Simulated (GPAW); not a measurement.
ZrB:

```
Zr B
1.0
     0.00000    2.32500    2.32500
     2.32500    0.00000    2.32500
     2.32500    2.32500    0.00000
Zr B
1 1
Direct
  0.00000 0.00000 0.00000
  0.50000 0.50000 0.50000
```

Base run:

```yaml
Program: GPAW 26.7.0
Functional: PBE
Potentials_or_basis: GPAW PAW data sets (gpaw-data 1.2.1)
Cutoff: 800 eV
Basis: pw
k_mesh: 10 × 10 × 10
Occupations: fermi-dirac, width 0.05 eV
Spin: no spin polarisation
```

Its results: pressure 33.9 GPa.

Question: The run is repeated on the same cell with these changes: functional from PBE to PBEsol; potentials or basis from GPAW PAW data sets (gpaw-data 1.2.1) to PAW data sets generated in the run's folder for this functional. What comes out?

Answer: Pressure 28.6 GPa.

Caveats: the pressure on the cell as given is tens of GPa.

Not every run made on this cell is shown here.

Run times: of two timed runs behind this (inputs of 2 atoms), the shorter needed 14 s of wall time and the longer 48 s, on one thread of Arm Neoverse V2 or Intel Xeon 6975P-C (Granite Rapids). The hosts were shared, so the times are rough.
